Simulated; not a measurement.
Program: an electronic-structure code.

input.yaml

```yaml
crystal:
  lattice:
    - [4.963603, 0.0, 0.0]
    - [-1.940387, 6.889622, 0.0]
    - [-0.542436, -0.27709, 8.169995]
  atoms:
    - { symbol: Na, position: [1.00792047, 0.9535873, 0.05355497] }
    - { symbol: Ti, position: [0.49941484, 0.50068329, 1.00030533] }
    - { symbol: Ti, position: [-0.01514879, 1.0013989, 0.50950959] }
    - { symbol: P, position: [-0.00556139, 0.63308791, 0.75424676] }
    - { symbol: P, position: [1.00300695, 0.36587478, 0.23380912] }
    - { symbol: P, position: [0.61599228, 0.24977845, 0.69942695] }
    - { symbol: P, position: [0.39539416, 0.76720105, 0.29603336] }
    - { symbol: O, position: [0.22470785, 0.53784072, 0.82196446] }
    - { symbol: O, position: [0.74528656, 0.45186634, 0.1768101] }
    - { symbol: O, position: [0.77758522, 0.46937417, 0.6379802] }
    - { symbol: O, position: [0.23792671, 0.53829425, 0.33322411] }
    - { symbol: O, position: [0.81903676, 0.11331507, 0.70297494] }
    - { symbol: O, position: [0.17348964, 0.88020001, 0.3181891] }
    - { symbol: O, position: [0.80357212, 0.67163886, 0.88771094] }
    - { symbol: O, position: [0.14579676, 0.32288394, 0.08595591] }
    - { symbol: O, position: [0.35473697, 0.17833378, 0.58154194] }
    - { symbol: O, position: [0.62935408, 0.8076187, 0.42983714] }
    - { symbol: O, position: [0.07766142, 0.80051405, 0.64166441] }
    - { symbol: O, position: [0.89667051, 0.18020738, 0.32294206] }
    - { symbol: O, position: [0.55808603, 0.28655464, 0.87594914] }
    - { symbol: O, position: [0.48003562, 0.77675682, 0.12383205] }
basis:
  ecutwfc: 420.0
kpoints:
  mp_grid: { grid: [2, 1, 1] }
hamiltonian:
  xc: pbe
scf:
  occupations: { method: fermi_dirac, width: 0.05 }
  lower_state_search: "off"
  max_iter: 66
md:
  timestep: 4.5
  n_steps: 25
  ensemble: nve
  temperature: 1170.0
  initial_velocities: maxwell_boltzmann
  seed: 226225
  friction: 0.01
```

Run as:

```bash
$ dft run input.yaml --threads 1 --pin off --max-ram 3072MiB --backend cpu --events-out ev --progress --plain --runs-dir out
```

Question: What happens when this is run?

Answer: The input was rejected before any iteration.

```
Error: invalid value for `md.friction`: only applies to ensemble: nvt_langevin or npt_langevin — drop it or switch ensemble
```

The PBE dynamics run behind this (21 atoms in its input) lasted 0.03 s of wall time on one thread of Intel Xeon Platinum 8488C (Sapphire Rapids). The host was shared, and the program was a development build.
